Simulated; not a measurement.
# Bi2Se3: element swaps in one structure, part 2 of 2

The structure type of Bi2Se3 is kept and its elements are changed: Bi → As, Se → O. Wanted are volume, gap and formation energy of each.

DFT PBEsol, scalar-relativistic, plane waves, PAW. Earlier steps stand in the parts before.

### 5 Relaxing cell and atoms (As2O3)

File input.yaml:

```yaml
crystal:
  lattice:
    - [1.5951681319, 0.9209707503, 7.6105633739]
    - [-1.5951681319, 0.9209707503, 7.6105633739]
    - [0.0, -1.8419415007, 7.6105633739]
  atoms:
    - { symbol: As, position: [0.3970844311, 0.3970844311, 0.3970844311] }
    - { symbol: As, position: [0.6029155689, 0.6029155689, 0.6029155689] }
    - { symbol: O, position: [0.0, 0.0, 0.0] }
    - { symbol: O, position: [0.2298335187, 0.2298335187, 0.2298335187] }
    - { symbol: O, position: [0.7701664813, 0.7701664813, 0.7701664813] }
basis:
  ecutwfc: 420
kpoints:
  mp_grid: { grid: [12, 12, 12] }
hamiltonian:
  xc: pbesol
scf:
  occupations: { method: gaussian, width: 0.01 }
output:
  forces: true
  stress: true
  eigenvalues: true
relax:
  adjacent_minimum: "off"
  f_tol: 0.01
  max_steps: 60
  cell: { stress_tol: 0.1 }
```

Launch:

```
$ dft run input.yaml --threads 1 --pin off --max-ram 2560MiB --backend cpu --events-out ev --progress --plain --runs-dir out
```

Log:

```text
Warning: RAYON_NUM_THREADS=1 ignored (pool sized by the plan → 1); use --threads N
basis.fft_grid_basis auto: the FFT boxes are laid along the combinations [[1, 0, -1], [0, 1, -1], [0, 0, 1]] of the cell's own vectors, 3.190, 3.190 and 7.830 Å long. The dense box has 24×24×54 points. Along the cell's own vectors, as sized, it would have 54×54×54, 5.06 times as many. Of the 12 symmetry operations that the crystal satisfies within crystal.symmetry.tolerance (time reversal apart; of a slab, those that keep its plane) the dense box along the cell's own vectors carries 12, and the one as laid loses 8 of those. basis.fft_grid_basis: typed keeps the cell's own vectors: state it where this run's energies or levels are differenced outside the engine with another run's, or held beside a run that keeps those vectors.
[... 7 set-up lines as earlier in the session ...]
Crystal: 5 atoms, lattice volume = 67.084 Å³
Basis set: ecut = 420 eV, 1321 PW (Γ), FFT grids on a1−a3, a2−a3, a3, exchange–correlation on 48×48×108 points (8 copies of the dense FFT grid, shifted against one another)
Bands: 29, of which v1, the nominal top of the filled ones, is band 24 counted from 1 (23 counted from 0)
[... 1 set-up line as earlier in the session ...]
Space group: R-3m (ITA 166), of the structure as read, at distance tolerance 4.1e-5 Å
k-points: 189 of 1728
[... 10 set-up lines as earlier in the session ...]
SCF iter   1: F=—  HF=-11304.365832 eV  |F-HF|=—  |Δ(HF+E_count)|=         —  Δρ=1.60e-2  dr2=1.52e-1  ethr=1.77e-3  ⟨swp⟩=6.1  Hψ=23597  notcnv=0
preconditioner: auto → Resta (q_TF=auto, 2.580 Å⁻¹)  ε∞=5.2  [insulator: Δε(μ)=0.117 eV  Ē_g=11.703 eV  σ=0.010 eV  W_gap=1.00  n_scr=24 (ndim 8)  ℏωp=24.0 eV  f_vac=0.136  D(μ)=0.00/eV (n_scr^D=0)  ε∞_Penn≈5.2]
SCF iter   2: F=—  HF=-11304.342831 eV  |F-HF|=—  |Δ(HF+E_count)|=   2.30e-2  Δρ=8.24e-3  dr2=3.89e-2  ethr=3.16e-4  ⟨swp⟩=2.0  Hψ=9980  notcnv=0  defer=189
SCF iter   3: F=—  HF=-11304.337467 eV  |F-HF|=—  |Δ(HF+E_count)|=   5.36e-3  Δρ=3.07e-3  dr2=4.83e-3  ethr=8.10e-5  ⟨swp⟩=2.2  Hψ=7725  notcnv=0  defer=189
SCF iter   4: F=—  HF=-11304.337112 eV  |F-HF|=—  |Δ(HF+E_count)|=   3.56e-4  Δρ=1.43e-3  dr2=8.07e-4  ethr=1.01e-5  ⟨swp⟩=2.1  Hψ=6948  notcnv=0  defer=189
SCF iter   5: F=—  HF=-11304.337088 eV  |F-HF|=—  |Δ(HF+E_count)|=   2.37e-5  Δρ=2.77e-4  dr2=5.87e-5  ethr=1.68e-6  ⟨swp⟩=2.0  Hψ=7929  notcnv=0  defer=189
SCF iter   6: F=—  HF=-11304.337090 eV  |F-HF|=—  |Δ(HF+E_count)|=   2.06e-6  Δρ=1.20e-4  dr2=9.51e-6  ethr=1.22e-7  ⟨swp⟩=2.2  Hψ=7432  notcnv=0  defer=189
SCF iter   7: F=—  HF=-11304.337094 eV  |F-HF|=—  |Δ(HF+E_count)|=   4.26e-6  Δρ=2.67e-5  dr2=5.71e-7  ethr=1.98e-8  ⟨swp⟩=2.1  Hψ=7666  notcnv=0  defer=189
SCF iter   8: F=-11304.337095 eV  HF=-11304.337095 eV  |F-HF|=9.98e-8  |Δ(HF+E_count)|=   7.98e-7  Δρ=6.44e-6  dr2=3.02e-8  ethr=2.08e-10  ⟨swp⟩=9.6  Hψ=23918  notcnv=0
SCF 1 converged in 8 iterations: F = -11304.337095 eV  dr2 = 3.02e-8
relax step   1: F+E_penalty+E_count = -11304.33709532 eV  Δ(F+E_penalty+E_count) = +0.000e0 eV  max|allowed force component| = 2.290e-2 eV/Å  Δτ_max = 0.0000 Å  P = +0.111 GPa  Ω = 67.084 Å³  (8 SCF iters, dr2 threshold 1.00e-7 eV, accepted)
Crystal: 5 atoms, lattice volume = 67.562 Å³
[... 2 set-up lines as earlier in the session ...]
iter 1 solved again at ethr=2.00e-6 eV; its pass at ethr=3.10e-3 eV (dr2=9.60e-4 eV) is discarded
SCF iter   1: F=—  HF=-11304.336434 eV  |F-HF|=—  |Δ(HF+E_count)|=         —  Δρ=2.12e-3  dr2=9.69e-4  ethr=2.00e-6  ⟨swp⟩=2.3  Hψ=27913  notcnv=0
preconditioner: auto → Resta (q_TF=auto, 2.577 Å⁻¹)  ε∞=5.1  [insulator: Δε(μ)=0.212 eV  Ē_g=11.751 eV  σ=0.010 eV  W_gap=1.00  n_scr=24 (ndim 8)  ℏωp=23.9 eV  f_vac=0.144  D(μ)=0.00/eV (n_scr^D=0)  ε∞_Penn≈5.1]
SCF iter   2: F=—  HF=-11304.336322 eV  |F-HF|=—  |Δ(HF+E_count)|=   1.12e-4  Δρ=1.06e-3  dr2=3.25e-4  ethr=2.00e-6  ⟨swp⟩=2.0  Hψ=7965  notcnv=0
SCF iter   3: F=—  HF=-11304.336331 eV  |F-HF|=—  |Δ(HF+E_count)|=   8.88e-6  Δρ=5.67e-4  dr2=1.86e-4  ethr=6.77e-7  ⟨swp⟩=2.3  Hψ=8152  notcnv=0
SCF iter   4: F=—  HF=-11304.336329 eV  |F-HF|=—  |Δ(HF+E_count)|=   1.47e-6  Δρ=1.62e-4  dr2=1.59e-5  ethr=3.88e-7  ⟨swp⟩=2.0  Hψ=6084  notcnv=0
SCF iter   5: F=—  HF=-11304.336333 eV  |F-HF|=—  |Δ(HF+E_count)|=   3.75e-6  Δρ=7.55e-5  dr2=5.93e-6  ethr=3.31e-8  ⟨swp⟩=2.0  Hψ=7709  notcnv=0
SCF iter   6: F=—  HF=-11304.336335 eV  |F-HF|=—  |Δ(HF+E_count)|=   1.91e-6  Δρ=2.50e-5  dr2=8.09e-7  ethr=1.23e-8  ⟨swp⟩=2.1  Hψ=6751  notcnv=0
SCF iter   7: F=-11304.336336 eV  HF=-11304.336336 eV  |F-HF|=4.20e-8  |Δ(HF+E_count)|=   8.44e-7  Δρ=5.19e-6  dr2=3.89e-8  ethr=1.04e-9  ⟨swp⟩=5.1  Hψ=21488  notcnv=0
SCF 2 converged in 7 iterations: F = -11304.336336 eV  dr2 = 3.89e-8
relax step   2: F+E_penalty+E_count = -11304.33633600 eV  Δ(F+E_penalty+E_count) = +7.593e-4 eV  max|allowed force component| = 9.888e-3 eV/Å  Δτ_max = 0.0141 Å  P = -0.003 GPa  Ω = 67.562 Å³  energy of the carried Pulay correction = -1.721e-3 eV  (7 SCF iters, dr2 threshold 5.00e-7 eV, accepted)
Crystal: 5 atoms, lattice volume = 67.989 Å³
iter 1 solved again at ethr=2.72e-6 eV; its pass at ethr=3.10e-3 eV (dr2=1.30e-3 eV) is discarded
SCF iter   1: F=—  HF=-11304.335197 eV  |F-HF|=—  |Δ(HF+E_count)|=         —  Δρ=2.45e-3  dr2=1.30e-3  ethr=2.72e-6  ⟨swp⟩=2.0  Hψ=26748  notcnv=0
preconditioner: auto → Resta (q_TF=auto, 2.574 Å⁻¹)  ε∞=5.1  [insulator: Δε(μ)=0.213 eV  Ē_g=11.756 eV  σ=0.010 eV  W_gap=1.00  n_scr=24 (ndim 8)  ℏωp=23.8 eV  f_vac=0.149  D(μ)=0.00/eV (n_scr^D=0)  ε∞_Penn≈5.1]
SCF iter   2: F=—  HF=-11304.335023 eV  |F-HF|=—  |Δ(HF+E_count)|=   1.74e-4  Δρ=1.22e-3  dr2=3.83e-4  ethr=2.71e-6  ⟨swp⟩=2.0  Hψ=7923  notcnv=0
SCF iter   3: F=—  HF=-11304.335026 eV  |F-HF|=—  |Δ(HF+E_count)|=   2.90e-6  Δρ=6.06e-4  dr2=2.38e-4  ethr=7.97e-7  ⟨swp⟩=2.3  Hψ=8339  notcnv=0
SCF iter   4: F=—  HF=-11304.335020 eV  |F-HF|=—  |Δ(HF+E_count)|=   5.66e-6  Δρ=2.05e-4  dr2=2.36e-5  ethr=4.96e-7  ⟨swp⟩=2.0  Hψ=5996  notcnv=0
SCF iter   5: F=—  HF=-11304.335043 eV  |F-HF|=—  |Δ(HF+E_count)|=   2.30e-5  Δρ=8.43e-5  dr2=8.13e-6  ethr=4.91e-8  ⟨swp⟩=2.0  Hψ=7748  notcnv=0
SCF iter   6: F=—  HF=-11304.335045 eV  |F-HF|=—  |Δ(HF+E_count)|=   2.15e-6  Δρ=3.14e-5  dr2=1.39e-6  ethr=1.69e-8  ⟨swp⟩=2.1  Hψ=6427  notcnv=0
SCF iter   7: F=—  HF=-11304.335046 eV  |F-HF|=—  |Δ(HF+E_count)|=   1.36e-6  Δρ=6.98e-6  dr2=7.60e-8  ethr=2.90e-9  ⟨swp⟩=2.1  Hψ=7333  notcnv=0
SCF iter   8: F=—  HF=-11304.335046 eV  |F-HF|=—  |Δ(HF+E_count)|=   8.15e-8  Δρ=2.69e-6  dr2=8.62e-9  ethr=1.58e-10  ⟨swp⟩=2.0  Hψ=10015  notcnv=0
SCF iter   9: F=—  HF=-11304.335046 eV  |F-HF|=—  |Δ(HF+E_count)|=   1.38e-8  Δρ=6.98e-7  dr2=5.69e-10  ethr=1.80e-11  ⟨swp⟩=2.1  Hψ=7877  notcnv=0
SCF iter  10: F=-11304.335046 eV  HF=-11304.335046 eV  |F-HF|=4.37e-11  |Δ(HF+E_count)|=  5.71e-10  Δρ=1.69e-7  dr2=2.43e-11  ethr=1.00e-12  ⟨swp⟩=4.8  Hψ=18176  notcnv=0
SCF 3 converged in 10 iterations: F = -11304.335046 eV  dr2 = 2.43e-11
relax step   3: F+E_penalty+E_count = -11304.33504647 eV  Δ(F+E_penalty+E_count) = +1.290e-3 eV  max|allowed force component| = 2.981e-3 eV/Å  Δτ_max = 0.0162 Å  P = +0.009 GPa  Ω = 67.989 Å³  energy of the carried Pulay correction = -3.246e-3 eV  (10 SCF iters, accepted)
[... 10 lines left out ...]
relax step   4: F+E_penalty+E_count = -11304.33902359 eV  Δ(F+E_penalty+E_count) = -3.977e-3 eV  max|allowed force component| = 3.176e-3 eV/Å  Δτ_max = 0.0000 Å  P = +0.107 GPa  Ω = 67.989 Å³  stress off target by 2.55e-1 GPa  SCF on the basis re-selected at this cell (its energy is not comparable with the rows above)  (6 SCF iters)
[... 13 lines left out ...]
relax step   5: F+E_penalty+E_count = -11304.33741773 eV  Δ(F+E_penalty+E_count) = +1.606e-3 eV  max|allowed force component| = 3.453e-3 eV/Å  Δτ_max = 0.0184 Å  P = +0.081 GPa  Ω = 68.545 Å³  energy of the carried Pulay correction = -2.126e-3 eV  (7 SCF iters, dr2 threshold 1.63e-7 eV, accepted)
[... 13 lines left out ...]
relax step   6: F+E_penalty+E_count = -11304.33640232 eV  Δ(F+E_penalty+E_count) = +1.015e-3 eV  max|allowed force component| = 2.018e-3 eV/Å  Δτ_max = 0.0089 Å  P = +0.016 GPa  Ω = 68.821 Å³  energy of the carried Pulay correction = -3.203e-3 eV  (9 SCF iters, accepted)
[... 9 lines left out ...]
relax step   7: F+E_penalty+E_count = -11304.33995444 eV  Δ(F+E_penalty+E_count) = -3.552e-3 eV  max|allowed force component| = 2.144e-3 eV/Å  Δτ_max = 0.0000 Å  P = +0.057 GPa  Ω = 68.821 Å³  stress off target by 1.39e-1 GPa  SCF on the basis re-selected at this cell (its energy is not comparable with the rows above)  (6 SCF iters)
[... 14 lines left out ...]
relax step   8: F+E_penalty+E_count = -11304.33820973 eV  Δ(F+E_penalty+E_count) = +1.745e-3 eV  max|allowed force component| = 1.793e-4 eV/Å  Δτ_max = 0.0169 Å  P = +0.022 GPa  Ω = 69.344 Å³  energy of the carried Pulay correction = -1.993e-3 eV  (8 SCF iters, dr2 threshold 4.82e-8 eV, accepted)
Basis set: ecut = 420 eV, 1371 PW (Γ), FFT grids on a1−a3, a2−a3, a3, exchange–correlation on 48×48×120 points (8 copies of the dense FFT grid, shifted against one another)
iter 1 solved again at ethr=7.41e-8 eV; its pass at ethr=3.10e-3 eV (dr2=3.56e-5 eV) is discarded
SCF iter   1: F=—  HF=-11304.340217 eV  |F-HF|=—  |Δ(HF+E_count)|=         —  Δρ=1.03e-4  dr2=7.09e-7  ethr=7.41e-8  ⟨swp⟩=3.2  Hψ=37239  notcnv=0
preconditioner: auto → Resta (q_TF=auto, 2.566 Å⁻¹)  ε∞=5.0  [insulator: Δε(μ)=0.222 eV  Ē_g=11.749 eV  σ=0.010 eV  W_gap=1.00  n_scr=24 (ndim 8)  ℏωp=23.6 eV  f_vac=0.164  D(μ)=0.00/eV (n_scr^D=0)  ε∞_Penn≈5.0]
SCF iter   2: F=—  HF=-11304.340273 eV  |F-HF|=—  |Δ(HF+E_count)|=   5.63e-5  Δρ=5.13e-5  dr2=2.48e-7  ethr=1.48e-9  ⟨swp⟩=2.0  Hψ=8078  notcnv=0
SCF iter   3: F=—  HF=-11304.340286 eV  |F-HF|=—  |Δ(HF+E_count)|=   1.35e-5  Δρ=2.25e-5  dr2=3.94e-8  ethr=5.16e-10  ⟨swp⟩=2.0  Hψ=7094  notcnv=0
SCF iter   4: F=—  HF=-11304.340289 eV  |F-HF|=—  |Δ(HF+E_count)|=   2.85e-6  Δρ=5.09e-6  dr2=2.16e-8  ethr=8.22e-11  ⟨swp⟩=2.0  Hψ=8127  notcnv=0
SCF iter   5: F=—  HF=-11304.340289 eV  |F-HF|=—  |Δ(HF+E_count)|=   2.47e-9  Δρ=9.83e-7  dr2=8.45e-10  ethr=4.50e-11  ⟨swp⟩=2.0  Hψ=6022  notcnv=0
SCF iter   6: F=-11304.340289 eV  HF=-11304.340289 eV  |F-HF|=1.02e-10  |Δ(HF+E_count)|=  8.04e-10  Δρ=2.29e-7  dr2=1.01e-10  ethr=1.00e-12  ⟨swp⟩=4.8  Hψ=18020  notcnv=0
SCF 9 converged in 6 iterations: F = -11304.340289 eV  dr2 = 1.01e-10
relax step   9: F+E_penalty+E_count = -11304.34028928 eV  Δ(F+E_penalty+E_count) = -2.080e-3 eV  max|allowed force component| = 2.765e-4 eV/Å  Δτ_max = 0.0000 Å  P = +0.034 GPa  Ω = 69.344 Å³  stress off target by 8.55e-2 GPa  SCF on the basis re-selected at this cell (its energy is not comparable with the rows above)  (6 SCF iters)
basis re-selected at this cell: Δ(F+E_penalty+E_count) = -2.080e-3 eV, ΔP = +0.012 GPa vs the last step (what re-selecting the basis moved, of the pressure what is left beyond the Pulay correction that the steps carried, after the strain that the cell walked since its last selection, with what the two solves' SCF thresholds leave and, on support functions, any second-order correction that the steps lacked; it is no measure of the basis error at this ecutwfc). The dense FFT grid was sized anew with the basis: this SCF ran on 24×24×60 points, the steps before it on 24×24×54, so part of this shift can come from that change (see relax.cell in the input reference). This SCF's stress stands 8.55e-2 GPa from its target on what of the cell is left free (relax.cell.stress_tol is 1.00e-1 GPa) and its largest allowed force component is 2.77e-4 eV/Å (relax.f_tol is 1.00e-2 eV/Å): within both
SCF converged after 6 iterations
Free energy (F): -11304.340289 eV
Harris-Foulkes:  -11304.340289 eV  (|F-HF|=1.02e-10)
Internal energy: -11304.340289 eV  (E = F + TS)
E sigma→0 (E₀):  -11304.340289 eV
Fermi energy:    8.140766 eV
--- Per-component energies (eV) ---
  E_band       = -568.537364
  E_kinetic    = 721.546577
  E_local      = -5610.825468  (includes V_loc(G=0)·N_el)
  E_nonlocal   = -1191.750343
  E_hartree    = 2792.923614
  E_xc         = -375.157614
  E_vxc        = -437.424989  (∫ρ·V_xc dr)
  E_paw        = -4036.759578  (= ΣΔE_a)
  E_vpaw       = 364.062091  (= ΣTr[D̂ρ^β])
  E_aug_tail   = 0.007118  (compensation charges beyond the density's cutoff)
  E_ewald      = -3606.363317
  E_core_change = 2.038721  (= ΣΔE_core)
  E_smearing   = -0.000000  (= −TS)
  E_closure    = 0.000000  (closes the sum)
  Σ components = -11304.340289   (vs F -11304.340289, Δ=0.00e0)
--- Forces (eV/Å), atoms counted from 1 ---
  atom   1  As     0.00000000    -0.00000000     0.00001553
  atom   2  As    -0.00000000     0.00000000    -0.00001553
  atom   3  O      0.00000000     0.00000000     0.00000000
  atom   4  O      0.00000000     0.00000000    -0.00027650
  atom   5  O     -0.00000000    -0.00000000     0.00027650
  max |Σ_I F_I| component: 5.42e-20 eV/Å
--- Stress (GPa, compression-positive) ---
        0.008575       0.000000      -0.000000
        0.000000       0.008575      -0.000000
       -0.000000      -0.000000       0.085487
  P = ⅓ Tr σ = 0.0342 GPa (0.342 kbar)
--- Band table (eV; the first three rows and the last of 189) ---
  k-point 0: bands = ["-28.6071", "-28.6071", "-28.6067", "-28.6067", "-28.5951", "-28.5936", "-28.5825", "-28.5825", "-28.5807", "-28.5807", "-12.2726", "-11.7407", "-10.1478", "-1.9529", "-0.2354", "4.2074", "4.2074", "4.2424", "4.2424", "5.2427", "5.2427", "5.4550", "5.6166", "6.4999", "8.2517", "11.4616", "11.7505", "11.7505", "12.9410"]
  k-point 1: bands = ["-28.6075", "-28.6071", "-28.6058", "-28.6054", "-28.5944", "-28.5928", "-28.5833", "-28.5827", "-28.5814", "-28.5808", "-12.1943", "-11.6742", "-10.1143", "-1.9662", "-0.4159", "3.6988", "3.7865", "4.0458", "4.1537", "5.0160", "5.2693", "5.5988", "5.9378", "6.8428", "8.6645", "10.7386", "11.8846", "12.3577", "12.6306"]
  k-point 2: bands = ["-28.6088", "-28.6081", "-28.6022", "-28.6019", "-28.5923", "-28.5903", "-28.5854", "-28.5834", "-28.5831", "-28.5810", "-11.9669", "-11.4847", "-10.0244", "-2.0482", "-0.9183", "2.7379", "3.1583", "3.6858", "3.9142", "4.6462", "5.2879", "5.5498", "6.6669", "7.1110", "9.3092", "10.5819", "11.7898", "12.2092", "12.9334"]
  k-point 188: bands = ["-28.6071", "-28.6071", "-28.6067", "-28.6067", "-28.5951", "-28.5936", "-28.5825", "-28.5825", "-28.5807", "-28.5807", "-12.2475", "-11.7816", "-10.1271", "-2.0035", "-0.1687", "4.2188", "4.2188", "4.2309", "4.2309", "5.1233", "5.2424", "5.2424", "6.1873", "6.2418", "8.2523", "11.4156", "11.7644", "11.7644", "12.9244"]
--- Relaxed structure (6 steps of the walk, 6 accepted, 3 SCFs on fresh bases) ---
  F+E_penalty+E_count = -11304.34028928 eV   max|allowed force component| = 2.765e-4 eV/Å   (the final SCF, on the basis selected at the relaxed cell)
  cell:  # Å, volume = 69.3435 Å³
    - [1.5933499330245262, 0.9199210127277144, 7.884843486434347]
    - [-1.5933499330245262, 0.9199210127277144, 7.884843486434347]
    - [-1.6706798213690202e-33, -1.8398420255072316, 7.884843486428303]
  atoms:
    - { symbol: As, position: [0.39508364635880305, 0.39508364635880305, 0.395083646358803] }
    - { symbol: As, position: [0.6049163536411971, 0.6049163536411971, 0.6049163536411969] }
    - { symbol: O, position: [9.11745105195735e-20, 9.117451051957311e-20, 9.117451051846877e-20] }
    - { symbol: O, position: [0.23309153441724464, 0.23309153441724464, 0.23309153441724462] }
    - { symbol: O, position: [0.7669084655827555, 0.7669084655827555, 0.7669084655827553] }
```

It took 2.2 min on 1 thread of Intel Xeon Platinum 8488C (Sapphire Rapids), shared host; peak memory 0.63 GiB.

Step by step:

```
step  energy from step 1 (eV/cell)  largest force component (eV/Å)  pressure (GPa)  volume (Å³)
   1                        0.0000                          0.0229            0.11        67.08
   2                        0.0008                          0.0099            0.00        67.56
   3                        0.0020                          0.0030            0.01        67.99
   4                       -0.0019                          0.0032            0.11        67.99
   5                       -0.0003                          0.0035            0.08        68.54
   6                        0.0007                          0.0020            0.02        68.82
   7                       -0.0029                          0.0021            0.06        68.82
   8                       -0.0011                          0.0002            0.02        69.34
   9                       -0.0032                          0.0003            0.03        69.34
```

Step 1 is the start. Steps 4, 7, 9 each repeat the geometry before them on a plane-wave basis chosen anew, so the energy can jump there without any move. The walk judges its steps with a correction for the finite basis (Pulay term) that this column leaves out, so accepted steps can climb here and lower ones be refused.

Lengths and angles in the start's conventional setting:

|  | before | after | change |
| --- | --- | --- | --- |
| a (Å) | 3.190 | 3.187 | -0.1 % |
| b (Å) | 3.190 | 3.187 | -0.1 % |
| c (Å) | 22.832 | 23.655 | +3.6 % |
| volume (Å³/atom) | 13.42 | 13.87 | +3.4 % |
| shortest distance (Å) | 2.053 | 2.053 | 0.0 % |
| space group (0.01 Å) | R-3m | R-3m | same |

Forces and stress were held to the start's 12 operations: a distortion of lower symmetry was not tested.

### 6 Seeking the band edges (As2O3)

File input.yaml:

```yaml
crystal:
  lattice:
    - [1.593349933, 0.9199210127, 7.8848434864]
    - [-1.593349933, 0.9199210127, 7.8848434864]
    - [0.0, -1.8398420255, 7.8848434864]
  atoms:
    - { symbol: As, position: [0.3950836464, 0.3950836464, 0.3950836464] }
    - { symbol: As, position: [0.6049163536, 0.6049163536, 0.6049163536] }
    - { symbol: O, position: [0.0, 0.0, 0.0] }
    - { symbol: O, position: [0.2330915344, 0.2330915344, 0.2330915344] }
    - { symbol: O, position: [0.7669084656, 0.7669084656, 0.7669084656] }
basis:
  ecutwfc: 420
kpoints:
  mp_grid: { grid: [12, 12, 12] }
  band_path: { path: [VBM, CBM], npoints: 2 }
hamiltonian:
  xc: pbesol
scf:
  occupations: { method: gaussian, width: 0.01 }
output:
  forces: true
  stress: true
  eigenvalues: true
checkpoint:
  read: start.run
  write: ck
  compress: false
  write_wavefunctions: false
  write_every: 100000
```

Launch:

```
$ dft run input.yaml --threads 1 --pin off --max-ram 2560MiB --backend cpu --events-out ev --progress --plain --runs-dir out
```

Log (excerpt; [...] marks lines left out):

```text
[...]
SCF converged after 2 iterations
Free energy (F): -11304.340289 eV
[...]
E sigma→0 (E₀):  -11304.340289 eV
Fermi energy:    8.140763 eV
[...]
--- Forces (eV/Å), atoms counted from 1 ---
  atom   1  As     0.00000000    -0.00000000     0.00001790
  atom   2  As    -0.00000000     0.00000000    -0.00001790
  atom   3  O      0.00000000     0.00000000     0.00000000
  atom   4  O      0.00000000     0.00000000    -0.00027390
  atom   5  O     -0.00000000    -0.00000000     0.00027390
[...]
--- Stress (GPa, compression-positive) ---
        0.008575       0.000000       0.000000
        0.000000       0.008575      -0.000000
        0.000000      -0.000000       0.085495
  P = ⅓ Tr σ = 0.0342 GPa (0.342 kbar)
--- Band table (eV; the first three rows and the last of 189) ---
[...]
```

Run time: 18 s. Hardware: 1 thread of Intel Xeon Platinum 8488C (Sapphire Rapids), shared host; peak memory 0.58 GiB.

start.run is the saved state of the run that this one goes on from.

Valence top (0.000, 0.417, -0.417), conduction bottom (0.000, 0.000, 0.000) in fractional k; the gap is 0.222 eV.

### 7 The crystals compared

| swap | formula | volume (Å³/atom) | a (Å) | b (Å) | c (Å) | gap (eV) | space group | ΔH_f (eV/atom) |
| --- | --- | --- | --- | --- | --- | --- | --- | --- |
| none | Bi2Se3 | 28.18 | 9.830 | 9.830 | 9.830 | 0.12 d | R-3m (166) | -0.379 |
| Se → Br | Bi2Br3 | 30.91 | 8.070 | 8.070 | 8.070 | metal | R-3m (166) | -0.206 |
| Bi → As, Se → O | As2O3 | 13.87 | 8.097 | 8.097 | 8.097 | 0.22 i | R-3m (166) | -0.690 |

Lengths are those of the computed cell. Gaps are Kohn-Sham gaps over the whole zone (d direct, i indirect). ΔH_f is taken against the elements in their standard states, computed with the same functional; temperature and zero-point motion are left out. Rows of earlier swaps come from the sessions before.

### 8 Summary of results

What follows sums up all 2 parts.

| quantity | value |
| --- | --- |
| Bi → As, Se → O (As2O3) | 13.87 Å³/atom, gap 0.22 eV, ΔH_f -0.69 eV/atom |

The volume per atom runs from -50.8 % (As2O3) to +9.7 % (Bi2Br3) against the relaxed parent. The start has a gap, but Bi2Br3 comes out metallic. As2O3 has the lowest formation energy in this structure (-0.69 eV/atom). A negative value alone does not show stability: other structures and competing compounds were not computed. These runs have no spin-orbit coupling; with Bi it would split and shift bands.

